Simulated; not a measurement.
# SrNi2As2: levels at named points, part 4 of 4

How do gap and band edges of SrNi2As2 move from rung to rung, and at what price?

DFT PBE, scalar-relativistic, plane waves, PAW. Earlier steps stand in the parts before. Steps at another level of theory say so in their titles or inputs.

**5. The run at PBE**

The input, input.yaml:

```yaml
crystal:
  lattice:
    - [-2.0734399782, 2.0734399782, 5.3438991723]
    - [2.0734399782, -2.0734399782, 5.3438991723]
    - [2.0734399782, 2.0734399782, -5.3438991723]
  atoms:
    - { symbol: Sr, position: [0.0, 0.0, 0.0] }
    - { symbol: Ni, position: [0.75, 0.25, 0.5] }
    - { symbol: Ni, position: [0.25, 0.75, 0.5] }
    - { symbol: As, position: [0.3578080676, 0.3578080676, 0.0] }
    - { symbol: As, position: [0.6421919324, 0.6421919324, 0.0] }
basis:
  ecutwfc: 420
kpoints:
  mp_grid: { grid: [12, 12, 12] }
  band_path:
    path:
      - [0.0, 0.0, 0.0]
      - [0.0, 0.0, 0.5]
      - [0.25, 0.25, 0.25]
      - [0.0, 0.5, 0.0]
      - [0.5, 0.5, -0.5]
      - [0.2876362577, 0.7123637423, -0.2876362577]
      - [-0.2876362577, 0.2876362577, 0.2876362577]
      - [-0.0752725155, 0.0752725155, 0.5]
      - [0.5, 0.5, -0.0752725155]
      - [0.33333333, 0.41666667, -0.41666667]
      - [0.08333333, -0.08333333, -0.5]
    npoints: 1
hamiltonian:
  xc: pbe
scf:
  occupations: { method: gaussian, width: 0.1 }
  n_extra_bands: 5
output:
  forces: true
  stress: true
  eigenvalues: true
```

Run with:

```bash
> dft run input.yaml --threads 2 --pin off --max-ram 5120MiB --backend cpu --events-out ev --progress --plain --runs-dir out
```

What it wrote:

```text
Warning: RAYON_NUM_THREADS=2 ignored (pool sized by the plan → 2); use --threads N
basis.fft_grid_basis auto: the FFT boxes are laid along the combinations [[1, 0, 1], [0, 1, 1], [0, 0, 1]] of the cell's own vectors, 4.147, 4.147 and 6.096 Å long. The dense box has 30×30×45 points. Along the cell's own vectors, as sized, it would have 45×45×45, 2.25 times as many. Of the 16 symmetry operations that the crystal satisfies within crystal.symmetry.tolerance (time reversal apart; of a slab, those that keep its plane) the dense box along the cell's own vectors carries 16, and the one as laid loses 12 of those. basis.fft_grid_basis: typed keeps the cell's own vectors: state it where this run's energies or levels are differenced outside the engine with another run's, or held beside a run that keeps those vectors.
scf.n_extra_bands = 5 over 38 filled bands (N_el = 76.0): the run solves 43 bands
Engine: dft, aarch64-unknown-linux-gnu
Pseudopotentials: kind: paw
Pseudopotential: Sr, paw, valence charge 10, recommended cutoff 420 eV (normal), Sr.paw
Pseudopotential: Ni, paw, valence charge 18, recommended cutoff 420 eV (normal), Ni.paw
Pseudopotential: As, paw, valence charge 15, recommended cutoff 420 eV (normal), As.paw
Functional definition: PBE
  parameter kappa = 0.804
  parameter beta = 0.06672455060314922
  exchange = pbe_x(kappa = kappa, mu = beta*pi^2/3)
  correlation = pbe_c(beta = beta)
Crystal: 5 atoms, lattice volume = 91.897 Å³
Basis set: ecut = 420 eV, 1765 PW (Γ), FFT grids on a1+a3, a2+a3, a3, exchange–correlation on 60×60×90 points (8 copies of the dense FFT grid, shifted against one another)
Bands: 43, of which v1, the nominal top of the filled ones, is band 38 counted from 1 (37 counted from 0)
Symmetry: 16 space group operations
Space group: I4/mmm (ITA 139), of the structure as read, at distance tolerance 4.5e-5 Å
k-points: 163 of 1728
Non-local potential: Sr, projectors of the file, l = 0: 3, l = 1: 2, l = 2: 2
Non-local potential: Ni, projectors of the file, l = 0: 3, l = 1: 2, l = 2: 3, l = 3: 1
Non-local potential: As, projectors of the file, l = 0: 2, l = 1: 2, l = 2: 3, l = 3: 1
PAW form: soft (Blöchl's): semilocal exchange-correlation on the pseudo side does not see the compensation charge
PAW one-centre angular grid: Sr, 110 points (default); XC on 64 Gauss nodes
PAW one-centre angular grid: Ni, 590 points (default); XC on 64 Gauss nodes
PAW one-centre angular grid: As, 590 points (default); XC on 64 Gauss nodes
Initial density: superposition of atomic densities (neutral atoms: chi_scale 0, normalization atom), corrected by the library's trained network
Initial wavefunctions: pseudopotential atomic-orbital guess
Functional: x = pbe(κ = 0.804, μ = 0.2195149727645171), c = pbe(β = 0.06672455060314922)
SCF iter   1: F=—  HF=-24939.264326 eV  |F-HF|=—  |Δ(HF+E_count)|=         —  Δρ=4.17e-3  dr2=1.69e-2  ethr=1.77e-3  ⟨swp⟩=7.4  Hψ=28228  notcnv=0
preconditioner: auto → Kerker (q_TF=auto, 2.643 Å⁻¹)  [metal: Δε(μ)=0.001 eV  Ē_g=8.268 eV  σ=0.100 eV  W_gap=0.00  n_scr=32 (ndim 8)  ℏωp=23.9 eV  f_vac=0.003  D(μ)=3.37/eV (n_scr^D=32)]
SCF iter   2: F=—  HF=-24939.267518 eV  |F-HF|=—  |Δ(HF+E_count)|=   3.19e-3  Δρ=1.46e-3  dr2=8.34e-4  ethr=2.22e-5  ⟨swp⟩=2.1  Hψ=13977  notcnv=0  defer=2
SCF iter   3: F=—  HF=-24939.267445 eV  |F-HF|=—  |Δ(HF+E_count)|=   7.30e-5  Δρ=6.28e-4  dr2=3.30e-4  ethr=1.10e-6  ⟨swp⟩=2.0  Hψ=10109  notcnv=0  defer=2
SCF iter   4: F=—  HF=-24939.267457 eV  |F-HF|=—  |Δ(HF+E_count)|=   1.20e-5  Δρ=1.92e-4  dr2=4.99e-5  ethr=4.34e-7  ⟨swp⟩=2.0  Hψ=9063  notcnv=0  defer=2
SCF iter   5: F=—  HF=-24939.267459 eV  |F-HF|=—  |Δ(HF+E_count)|=   2.40e-6  Δρ=5.96e-5  dr2=5.27e-6  ethr=6.56e-8  ⟨swp⟩=2.3  Hψ=10018  notcnv=0  defer=2
SCF iter   6: F=—  HF=-24939.267458 eV  |F-HF|=—  |Δ(HF+E_count)|=   4.85e-7  Δρ=3.15e-5  dr2=1.21e-6  ethr=6.94e-9  ⟨swp⟩=2.0  Hψ=11627  notcnv=0  defer=2
SCF iter   7: F=—  HF=-24939.267458 eV  |F-HF|=—  |Δ(HF+E_count)|=   1.26e-7  Δρ=1.41e-5  dr2=2.60e-7  ethr=1.59e-9  ⟨swp⟩=2.0  Hψ=11257  notcnv=0  defer=2
SCF iter   8: F=-24939.267458 eV  HF=-24939.267458 eV  |F-HF|=4.71e-9  |Δ(HF+E_count)|=   6.42e-9  Δρ=2.98e-6  dr2=1.23e-8  ethr=1.32e-10  ⟨swp⟩=8.0  Hψ=31186  notcnv=0
SCF 1 converged in 8 iterations: F = -24939.267458 eV  dr2 = 1.23e-8
NSCF: frozen V_eff on 11 k-points
SCF converged after 8 iterations
Free energy (F): -24939.267458 eV
Harris-Foulkes:  -24939.267458 eV  (|F-HF|=4.71e-9)
Internal energy: -24939.250408 eV  (E = F + TS)
E sigma→0 (E₀):  -24939.258933 eV
Entropy (-TS):   -0.017050 eV (-3.410 meV/atom)
Fermi energy:    12.628163 eV
--- Per-component energies (eV) ---
  E_band       = -1217.826584
  E_kinetic    = 1022.347353
  E_local      = -14029.034239  (includes V_loc(G=0)·N_el)
  E_nonlocal   = 143.299538
  E_hartree    = 6416.963977
  E_xc         = -502.272739
  E_vxc        = -540.692199  (∫ρ·V_xc dr)
  E_paw        = -9635.787164  (= ΣΔE_a)
  E_vpaw       = -647.676541  (= ΣTr[D̂ρ^β])
  E_aug_tail   = 0.000997  (compensation charges beyond the density's cutoff)
  E_ewald      = -8354.768131
  E_smearing   = -0.017050  (= −TS)
  E_closure    = -0.000000  (closes the sum)
  Σ components = -24939.267458   (vs F -24939.267458, Δ=0.00e0)
--- Forces (eV/Å), atoms counted from 1 ---
  atom   1  Sr    -0.00000000    -0.00000000     0.00000000
  atom   2  Ni     0.00000000    -0.00000000     0.00000000
  atom   3  Ni    -0.00000000    -0.00000000    -0.00000000
  atom   4  As     0.00000000    -0.00000000    -0.00007627
  atom   5  As    -0.00000000    -0.00000000     0.00007627
  max |Σ_I F_I| component: 1.52e-17 eV/Å
--- Stress (GPa, compression-positive) ---
       -0.002933      -0.000000      -0.000000
       -0.000000      -0.002933      -0.000000
       -0.000000      -0.000000       0.000037
  P = ⅓ Tr σ = -0.0019 GPa (-0.019 kbar)
--- Band table (eV; the first three rows and the last of 163) ---
  k-point 0: bands = ["-90.4719", "-90.4697", "-50.9065", "-50.9065", "-50.8898", "-50.8898", "-50.8776", "-50.8744", "-23.1023", "-23.0893", "-23.0893", "-23.0884", "-23.0868", "-23.0868", "-23.0419", "-23.0411", "-23.0319", "-23.0295", "-22.5525", "-4.6343", "-4.5814", "-4.5814", "-0.1253", "2.2052", "7.0597", "9.0884", "9.0884", "9.4094", "9.4151", "9.4151", "9.9400", "10.9962", "11.1973", "11.2294", "11.4127", "11.4127", "11.7740", "13.4226", "13.8215", "13.8215", "15.1583", "15.4502", "15.5274"]
  k-point 1: bands = ["-90.4718", "-90.4698", "-50.9066", "-50.9053", "-50.8910", "-50.8897", "-50.8775", "-50.8745", "-23.1023", "-23.0896", "-23.0893", "-23.0884", "-23.0869", "-23.0867", "-23.0418", "-23.0411", "-23.0319", "-23.0296", "-22.5512", "-4.6294", "-4.6011", "-4.5919", "-0.0277", "2.1810", "7.1435", "8.8991", "9.0980", "9.1632", "9.4480", "9.4683", "9.9899", "10.9736", "11.1782", "11.1924", "11.2760", "11.3599", "11.8805", "12.9568", "13.3517", "14.4995", "15.4090", "15.6860", "16.0066"]
  k-point 2: bands = ["-90.4716", "-90.4700", "-50.9070", "-50.9020", "-50.8944", "-50.8894", "-50.8771", "-50.8748", "-23.1023", "-23.0905", "-23.0894", "-23.0882", "-23.0871", "-23.0865", "-23.0415", "-23.0409", "-23.0319", "-23.0298", "-22.5477", "-4.6476", "-4.6203", "-4.6169", "0.2347", "2.1240", "7.2932", "8.5495", "8.5710", "9.1255", "9.5465", "9.5938", "10.0900", "10.9318", "11.0578", "11.1192", "11.1456", "11.2245", "11.9642", "12.5090", "12.8132", "15.3740", "15.5278", "16.1655", "16.7717"]
  k-point 162: bands = ["-90.4719", "-90.4697", "-50.9065", "-50.9065", "-50.8898", "-50.8898", "-50.8776", "-50.8744", "-23.1033", "-23.0911", "-23.0911", "-23.0876", "-23.0850", "-23.0850", "-23.0424", "-23.0407", "-23.0315", "-23.0299", "-22.5521", "-4.6854", "-4.5821", "-4.5821", "0.6401", "1.1480", "7.8241", "9.1125", "9.1125", "9.2954", "9.2954", "9.4346", "9.9507", "10.6899", "11.2317", "11.5407", "11.5407", "11.7740", "12.6197", "12.8376", "13.5980", "14.4867", "14.4867", "14.6127", "17.2787"]
```

Run time: 22 s. Hardware: 2 threads of Arm Neoverse V2, shared host; peak memory 0.68 GiB.

Levels at named points, in eV from the top of the last band filled by count:

```
  point  band 36  band 37  band 38  band 39  band 40  band 41
      Γ    -2.24    -1.88    -0.23     0.17     0.17     1.50
      X    -2.33    -2.31    -1.73    -1.70    -1.33     2.52
      P    -2.32    -2.32    -1.71    -1.71    -1.41     3.51
      N    -2.37    -1.03    -0.59    -0.31    -0.13     1.44
      M    -1.88    -1.04    -0.82    -0.06     0.83     0.83
      S    -1.95    -1.17    -1.11     0.13     0.66     1.58
    S_0    -1.95    -1.17    -1.11     0.13     0.66     1.58
      R    -2.22    -2.07    -1.77    -1.72    -1.15     2.67
      G    -2.22    -2.07    -1.77    -1.72    -1.15     2.67
   top*    -1.79    -1.72     0.00     0.07     0.68     0.69
bottom*    -2.20    -2.03    -1.77    -1.72    -1.12     2.69
```

* Points where the relaxation's level has its edges, typed into the path; another level's edges can lie beside them.

**6. Levels with r2SCAN**

input.yaml: that of step 5 with these lines changed.

```diff
@@ -12,3 +12,3 @@
 basis:
-  ecutwfc: 420
+  ecutwfc: 500
 kpoints:
@@ -30,3 +30,3 @@
 hamiltonian:
-  xc: pbe
+  xc: r2scan
 scf:
```

Run with:

```bash
> dft run input.yaml --threads 2 --pin off --max-ram 5120MiB --backend cpu --events-out ev --progress --plain --runs-dir out
```

What it wrote:

```text
Warning: RAYON_NUM_THREADS=2 ignored (pool sized by the plan → 2); use --threads N
basis.fft_grid_basis auto: the FFT boxes are laid along the combinations [[1, 0, 1], [0, 1, 1], [0, 0, 1]] of the cell's own vectors, 4.147, 4.147 and 6.096 Å long. The dense box has 32×32×45 points. Along the cell's own vectors, as sized, it would have 45×45×45, 1.98 times as many. Of the 16 symmetry operations that the crystal satisfies within crystal.symmetry.tolerance (time reversal apart; of a slab, those that keep its plane) the dense box along the cell's own vectors carries 16, and the one as laid loses 12 of those. basis.fft_grid_basis: typed keeps the cell's own vectors: state it where this run's energies or levels are differenced outside the engine with another run's, or held beside a run that keeps those vectors.
scf.n_extra_bands = 5 over 38 filled bands (N_el = 76.0): the run solves 43 bands
[... 2 set-up lines as earlier in the session ...]
Pseudopotential: Sr, paw, valence charge 10, recommended cutoff 500 eV (meta_gga), Sr.paw
Pseudopotential: Ni, paw, valence charge 18, recommended cutoff 500 eV (meta_gga), Ni.paw
Pseudopotential: As, paw, valence charge 15, recommended cutoff 500 eV (meta_gga), As.paw
Functional definition: r2SCAN
  parameter k0 = 0.174
  parameter k1 = 0.065
  parameter a1 = 4.9479
  exchange = r2scan_x(k0 = k0, k1 = k1, a1 = a1)
  correlation = r2scan_c
Crystal: 5 atoms, lattice volume = 91.897 Å³
Basis set: ecut = 500 eV, 2339 PW (Γ), FFT grids on a1+a3, a2+a3, a3, exchange–correlation on 128×128×180 points (64 copies of the dense FFT grid, shifted against one another)
Bands: 43, of which v1, the nominal top of the filled ones, is band 38 counted from 1 (37 counted from 0)
[... 2 set-up lines as earlier in the session ...]
k-points: 163 of 1728
[... 4 set-up lines as earlier in the session ...]
PAW frozen core: Sr, regenerated for the run's functional (the file was generated under x = pbe(κ = 0.804, μ = 0.2195149727645171), c = pbe(β = 0.06672455060314922))
PAW frozen core: Ni, regenerated for the run's functional (the file was generated under x = pbe(κ = 0.804, μ = 0.2195149727645171), c = pbe(β = 0.06672455060314922))
PAW frozen core: As, regenerated for the run's functional (the file was generated under x = pbe(κ = 0.804, μ = 0.2195149727645171), c = pbe(β = 0.06672455060314922))
PAW one-centre angular grid: Sr, 302 points (default); XC on 160 Gauss nodes
PAW one-centre angular grid: Ni, 590 points (default); XC on 160 Gauss nodes
PAW one-centre angular grid: As, 590 points (default); XC on 160 Gauss nodes
[... 2 set-up lines as earlier in the session ...]
Functional: x = r2scan, c = r2scan; τ floored in thin density (d = 2e-4 eV/Å³)
SCF iter   1: F=—  HF=-24978.363546 eV  |F-HF|=—  |Δ(HF+E_count)|=         —  Δρ=2.73e-2  dr2=6.33e-1  dr2_τ=1.00e-1  ethr=1.77e-3  ⟨swp⟩=7.6  Hψ=28496  notcnv=0
preconditioner: auto → Kerker (q_TF=auto, 2.643 Å⁻¹)  [metal: Δε(μ)=0.000 eV  Ē_g=8.819 eV  σ=0.100 eV  W_gap=0.00  n_scr=32 (ndim 8)  ℏωp=23.9 eV  f_vac=0.002  D(μ)=2.92/eV (n_scr^D=24)]
SCF iter   2: F=—  HF=-24978.559877 eV  |F-HF|=—  |Δ(HF+E_count)|=   1.96e-1  Δρ=2.78e-2  dr2=4.55e-1  dr2_τ=3.88e-3  ethr=8.33e-4  ⟨swp⟩=3.0  Hψ=11918  notcnv=0  defer=96
SCF iter   3: F=—  HF=-24978.499675 eV  |F-HF|=—  |Δ(HF+E_count)|=   6.02e-2  Δρ=7.10e-3  dr2=6.29e-2  dr2_τ=2.07e-4  ethr=5.98e-4  ⟨swp⟩=2.3  Hψ=9575  notcnv=0  defer=96
SCF iter   4: F=—  HF=-24978.490426 eV  |F-HF|=—  |Δ(HF+E_count)|=   9.25e-3  Δρ=2.33e-3  dr2=8.04e-3  dr2_τ=1.03e-4  ethr=8.27e-5  ⟨swp⟩=1.2  Hψ=8339  notcnv=0  defer=93
SCF iter   5: F=—  HF=-24978.489426 eV  |F-HF|=—  |Δ(HF+E_count)|=   1.00e-3  Δρ=1.56e-3  dr2=2.89e-3  dr2_τ=3.23e-5  ethr=1.06e-5  ⟨swp⟩=2.0  Hψ=9604  notcnv=0  defer=93
SCF iter   6: F=—  HF=-24978.488874 eV  |F-HF|=—  |Δ(HF+E_count)|=   5.51e-4  Δρ=8.27e-4  dr2=5.49e-4  dr2_τ=3.23e-6  ethr=3.80e-6  ⟨swp⟩=2.0  Hψ=10003  notcnv=0  defer=93
SCF iter   7: F=—  HF=-24978.488872 eV  |F-HF|=—  |Δ(HF+E_count)|=   2.37e-6  Δρ=2.83e-4  dr2=6.23e-5  dr2_τ=3.55e-7  ethr=7.22e-7  ⟨swp⟩=1.7  Hψ=8353  notcnv=0  defer=93
SCF iter   8: F=—  HF=-24978.488862 eV  |F-HF|=—  |Δ(HF+E_count)|=   1.03e-5  Δρ=1.43e-4  dr2=1.20e-5  dr2_τ=3.90e-8  ethr=8.19e-8  ⟨swp⟩=2.5  Hψ=12940  notcnv=0  defer=93
SCF iter   9: F=—  HF=-24978.488862 eV  |F-HF|=—  |Δ(HF+E_count)|=   2.57e-8  Δρ=5.50e-5  dr2=1.73e-6  dr2_τ=1.81e-8  ethr=1.58e-8  ⟨swp⟩=2.3  Hψ=10156  notcnv=0  defer=93
SCF iter  10: F=—  HF=-24978.488862 eV  |F-HF|=—  |Δ(HF+E_count)|=   2.66e-8  Δρ=7.83e-6  dr2=1.10e-7  dr2_τ=4.86e-10  ethr=2.28e-9  ⟨swp⟩=2.0  Hψ=8997  notcnv=0  defer=93
SCF iter  11: F=-24978.488862 eV  HF=-24978.488862 eV  |F-HF|=1.65e-8  |Δ(HF+E_count)|=   6.38e-9  Δρ=5.34e-6  dr2=1.74e-8  dr2_τ=1.22e-10  ethr=1.32e-10  ⟨swp⟩=8.3  Hψ=30613  notcnv=0
SCF 1 converged in 11 iterations: F = -24978.488862 eV  dr2 = 1.74e-8
NSCF: frozen V_eff on 11 k-points
SCF converged after 11 iterations
Free energy (F): -24978.488862 eV
Harris-Foulkes:  -24978.488862 eV  (|F-HF|=1.65e-8)
Internal energy: -24978.473019 eV  (E = F + TS)
E sigma→0 (E₀):  -24978.480941 eV
Entropy (-TS):   -0.015842 eV (-3.168 meV/atom)
Fermi energy:    12.565334 eV
--- Per-component energies (eV) ---
  E_band       = -1291.000419
  E_kinetic    = 1022.235715
  E_local      = -14053.949924  (includes V_loc(G=0)·N_el)
  E_nonlocal   = 155.337133
  E_hartree    = 6438.706815
  E_xc         = -469.773812
  E_vxc        = -580.689227  (∫ρ·V_xc dr)
  E_paw        = -9712.600276  (= ΣΔE_a)
  E_vpaw       = -746.939512  (= ΣTr[D̂ρ^β])
  E_aug_tail   = 0.000450  (compensation charges beyond the density's cutoff)
  E_vtau       = 35.578155  (kinetic-family band-sum trace: ∫τ·v_τ [+ j·A + Jᵃ·Aᵃ] dr)
  E_ewald      = -8354.768131
  E_core_change = -3.660989  (= ΣΔE_core)
  E_smearing   = -0.015842  (= −TS)
  E_closure    = 0.000000  (closes the sum)
  Σ components = -24978.488862   (vs F -24978.488862, Δ=0.00e0)
--- Forces (eV/Å), atoms counted from 1 ---
  atom   1  Sr    -0.00000000    -0.00000000     0.00000000
  atom   2  Ni     0.00000000     0.00000000     0.00000000
  atom   3  Ni    -0.00000000     0.00000000    -0.00000000
  atom   4  As     0.00000000    -0.00000000    -0.31771239
  atom   5  As    -0.00000000    -0.00000000     0.31771239
  max |Σ_I F_I| component: 1.67e-16 eV/Å
--- Stress (GPa, compression-positive) ---
       -2.784021      -0.000000      -0.000000
       -0.000000      -2.784021      -0.000000
       -0.000000      -0.000000      -1.505222
  P = ⅓ Tr σ = -2.3578 GPa (-23.578 kbar)
--- Band table (eV; the first three rows and the last of 163) ---
  k-point 0: bands = ["-94.1560", "-94.1537", "-53.1151", "-53.1151", "-53.0976", "-53.0976", "-53.0885", "-53.0851", "-24.0511", "-23.9227", "-23.9093", "-23.9093", "-23.9075", "-23.9064", "-23.9064", "-23.8605", "-23.8596", "-23.8494", "-23.8466", "-5.5057", "-5.4561", "-5.4561", "-0.7816", "1.6918", "6.7167", "8.8293", "8.8293", "9.1338", "9.1338", "9.2368", "9.7546", "10.8528", "11.0765", "11.1740", "11.3288", "11.3288", "11.6191", "13.5637", "13.7581", "13.7581", "15.5353", "15.6734", "15.6762"]
  k-point 1: bands = ["-94.1559", "-94.1538", "-53.1152", "-53.1138", "-53.0989", "-53.0975", "-53.0883", "-53.0852", "-24.0505", "-23.9228", "-23.9093", "-23.9089", "-23.9074", "-23.9065", "-23.9063", "-23.8603", "-23.8595", "-23.8493", "-23.8467", "-5.5008", "-5.4755", "-5.4661", "-0.6807", "1.6665", "6.8001", "8.6411", "8.8372", "8.8765", "9.1808", "9.2842", "9.8078", "10.8339", "11.0683", "11.1197", "11.1745", "11.2750", "11.7397", "12.9712", "13.3336", "14.5727", "15.4909", "16.1610", "16.1678"]
  k-point 2: bands = ["-94.1557", "-94.1540", "-53.1156", "-53.1103", "-53.1025", "-53.0972", "-53.0880", "-53.0855", "-24.0488", "-23.9230", "-23.9094", "-23.9083", "-23.9073", "-23.9068", "-23.9060", "-23.8599", "-23.8594", "-23.8488", "-23.8470", "-5.5210", "-5.4933", "-5.4881", "-0.4085", "1.6068", "6.9497", "8.2713", "8.2871", "8.8600", "9.2715", "9.4254", "9.9170", "10.7918", "10.9915", "11.0094", "11.0148", "11.1376", "11.8298", "12.4786", "12.7863", "15.4297", "15.6740", "16.5896", "17.0374"]
  k-point 162: bands = ["-94.1560", "-94.1537", "-53.1151", "-53.1151", "-53.0975", "-53.0975", "-53.0885", "-53.0851", "-24.0515", "-23.9229", "-23.9113", "-23.9113", "-23.9065", "-23.9043", "-23.9043", "-23.8610", "-23.8591", "-23.8490", "-23.8471", "-5.5561", "-5.4568", "-5.4568", "0.0252", "0.5501", "7.5786", "8.8732", "8.8732", "8.9940", "8.9940", "9.2288", "9.7652", "10.5622", "11.1769", "11.4462", "11.4462", "11.6190", "12.6219", "12.8596", "13.7023", "14.4496", "14.4496", "14.8309", "17.5708"]
```

Wall time 54 s (2 threads of Arm Neoverse V2, shared host); peak memory 0.96 GiB.

Levels at named points, in eV from the top of the last band filled by count:

```
  point  band 36  band 37  band 38  band 39  band 40  band 41
      Γ    -2.39    -2.10    -0.15     0.04     0.04     1.82
      X    -2.46    -2.45    -1.92    -1.89    -1.48     2.78
      P    -2.46    -2.46    -1.91    -1.91    -1.55     3.80
      N    -2.52    -1.17    -0.71    -0.34    -0.28     1.58
      M    -2.10    -1.10    -0.86    -0.02     0.73     0.73
      S    -2.10    -1.27    -1.27     0.00     0.57     1.75
    S_0    -2.10    -1.27    -1.27     0.00     0.57     1.75
      R    -2.35    -2.21    -1.94    -1.92    -1.31     2.91
      G    -2.35    -2.21    -1.94    -1.92    -1.31     2.91
   top*    -1.99    -1.83     0.00     0.11     0.59     0.60
bottom*    -2.33    -2.17    -1.95    -1.92    -1.27     2.92
```

* Points where the relaxation's level has its edges, typed into the path; another level's edges can lie beside them.

**7. The ladder**

| level | k mesh | gap (eV) | least direct gap (eV) | top at | bottom at | CPU time (s) |
| --- | --- | --- | --- | --- | --- | --- |
| PBE | 12×12×12 | 0.00 | 0.00 | (0.33, 0.42, -0.42) | R | 44 |
| r2SCAN | 12×12×12 | 0.00 | 0.00 | (0.33, 0.42, -0.42) | R | 110 |

Gaps are by band count over the mesh and the named points; a gap of 0 means that the bands overlap or touch.

**8. Results**

This closing draws on all 4 parts. Changes of volume or cell count from the first structure of part 1.

```
                                                               quantity                                                                       value
                                            relaxed cell (conventional)  a = 4.147 Å, b = 4.147 Å, c = 10.688 Å, α = 90.00°, β = 90.00°, γ = 90.00°
                                                   space group (0.01 Å)                                                            I4/mmm (No. 139)
                                                                 volume                                                               18.38 Å³/atom
formation energy (elements from runs with the same settings, not shown)                                                               -0.66 eV/atom
                                                               gap, PBE                                                                     0.00 eV
                                                            gap, r2SCAN                                                                     0.00 eV
```

What this shows: The cell grew by 4.4 % in volume on relaxing. A measured lattice constant a of SrNi2As2 is 4.1374 Å (124 K; “Superconductivity in SrNi2As2 Single Crystals”, 2008, arxiv:0808.1694); the calculated 4.147 Å misses it by +0.2 %. 2 values of this kind are on record (4.1374 to 4.1483 Å); this one was drawn at random, those with a stated uncertainty first. Against the measured lattice constant c of SrNi2As2, 10.188 Å (124 K; “Superconductivity in SrNi2As2 Single Crystals”, 2008, arxiv:0808.1694), the calculated 10.688 Å is off by +4.9 %. 2 values of this kind are on record (10.188 to 10.231 Å); this one was drawn at random, those with a stated uncertainty first. That is the cell relaxed with PBE, without thermal expansion or zero-point motion. No level opens a gap. 
